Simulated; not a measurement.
Program: an electronic-structure code.

Input:

```yaml
crystal:
  lattice:
    - [5.8006, 0.0, 0.0]
    - [-2.9003, 5.023467, 0.0]
    - [0.0, 0.0, 15.24665]
  atoms:
    - { symbol: W, position: [0.0, 0.0, 0.0655882] }
    - { symbol: C, position: [0.33324536, 0.16750653, 0.15181026] }
    - { symbol: W, position: [-0.00049511, -0.002327, 0.25318413] }
    - { symbol: C, position: [0.3329559, 0.15933819, 0.32588923] }
    - { symbol: W, position: [0.0, 0.5, 0.0655882] }
    - { symbol: C, position: [0.33336346, 0.66815656, 0.1521228] }
    - { symbol: W, position: [-4.326e-05, 0.4981514, 0.25506865] }
    - { symbol: C, position: [0.32922572, 0.65384395, 0.33072839] }
    - { symbol: W, position: [0.5, 0.0, 0.0655882] }
    - { symbol: C, position: [0.83309709, 0.16734486, 0.15252697] }
    - { symbol: W, position: [0.49970779, -0.00218032, 0.25319531] }
    - { symbol: C, position: [0.83401819, 0.15978915, 0.3302244] }
    - { symbol: W, position: [0.5, 0.5, 0.0655882] }
    - { symbol: C, position: [0.83379275, 0.66794134, 0.15189323] }
    - { symbol: W, position: [0.50014144, 0.49882381, 0.25285568] }
    - { symbol: C, position: [0.83164959, 0.6544069, 0.33102811] }
    - { symbol: In, position: [0.66180215, 0.80723647, 0.44446502] }
basis:
  ecutwfc: 420.0
kpoints:
  mp_grid: { grid: [3, 3, 1] }
hamiltonian:
  xc: pbe
  pseudopotentials: { kind: paw, paw: { folder: soft_1 } }
scf:
  occupations: { method: gaussian, width: 0.05 }
  lower_state_search: "off"
  max_iter: 93
neb:
  images: 3
  f_tol: 0.05
  max_iterations: 8
  order_check: false
  max_displacement: 1.0
  optimiser: fire
  constraints: [{ sites: [0, 4, 8, 12] }]
  final_atoms:
    - { symbol: W, position: [0.0, 0.0, 0.0655882] }
    - { symbol: C, position: [0.33379275, 0.16794134, 0.15189323] }
    - { symbol: W, position: [0.00014144, -0.00117619, 0.25285568] }
    - { symbol: C, position: [0.33164959, 0.1544069, 0.33102811] }
    - { symbol: W, position: [0.0, 0.5, 0.0655882] }
    - { symbol: C, position: [0.33309709, 0.66734486, 0.15252697] }
    - { symbol: W, position: [-0.00029221, 0.49781968, 0.25319531] }
    - { symbol: C, position: [0.33401819, 0.65978915, 0.3302244] }
    - { symbol: W, position: [0.5, 0.0, 0.0655882] }
    - { symbol: C, position: [0.83336346, 0.16815656, 0.1521228] }
    - { symbol: W, position: [0.49995674, -0.0018486, 0.25506865] }
    - { symbol: C, position: [0.82922572, 0.15384395, 0.33072839] }
    - { symbol: W, position: [0.5, 0.5, 0.0655882] }
    - { symbol: C, position: [0.83324536, 0.66750653, 0.15181026] }
    - { symbol: W, position: [0.49950489, 0.497673, 0.25318413] }
    - { symbol: C, position: [0.8329559, 0.65933819, 0.32588923] }
    - { symbol: In, position: [1.16180215, 1.30723647, 0.44446502] }
  spring: -5.0
```

Launched with:

```bash
$ dft run input.yaml --threads 4 --pin off --max-ram 10240MiB --backend cpu --events-out ev --progress --plain --runs-dir out
```

**Question.** What happens when this is run?

**Answer.** The input was rejected before any iteration.

```
Error: invalid value for `neb.spring`: must be finite and > 0; got -5 eV/Å²
```

Timing: the PBE path search behind this (17 atoms in its input) lasted 0.02 s of wall time on 4 threads of Arm Neoverse V1. The host was shared, and the program was a development build.
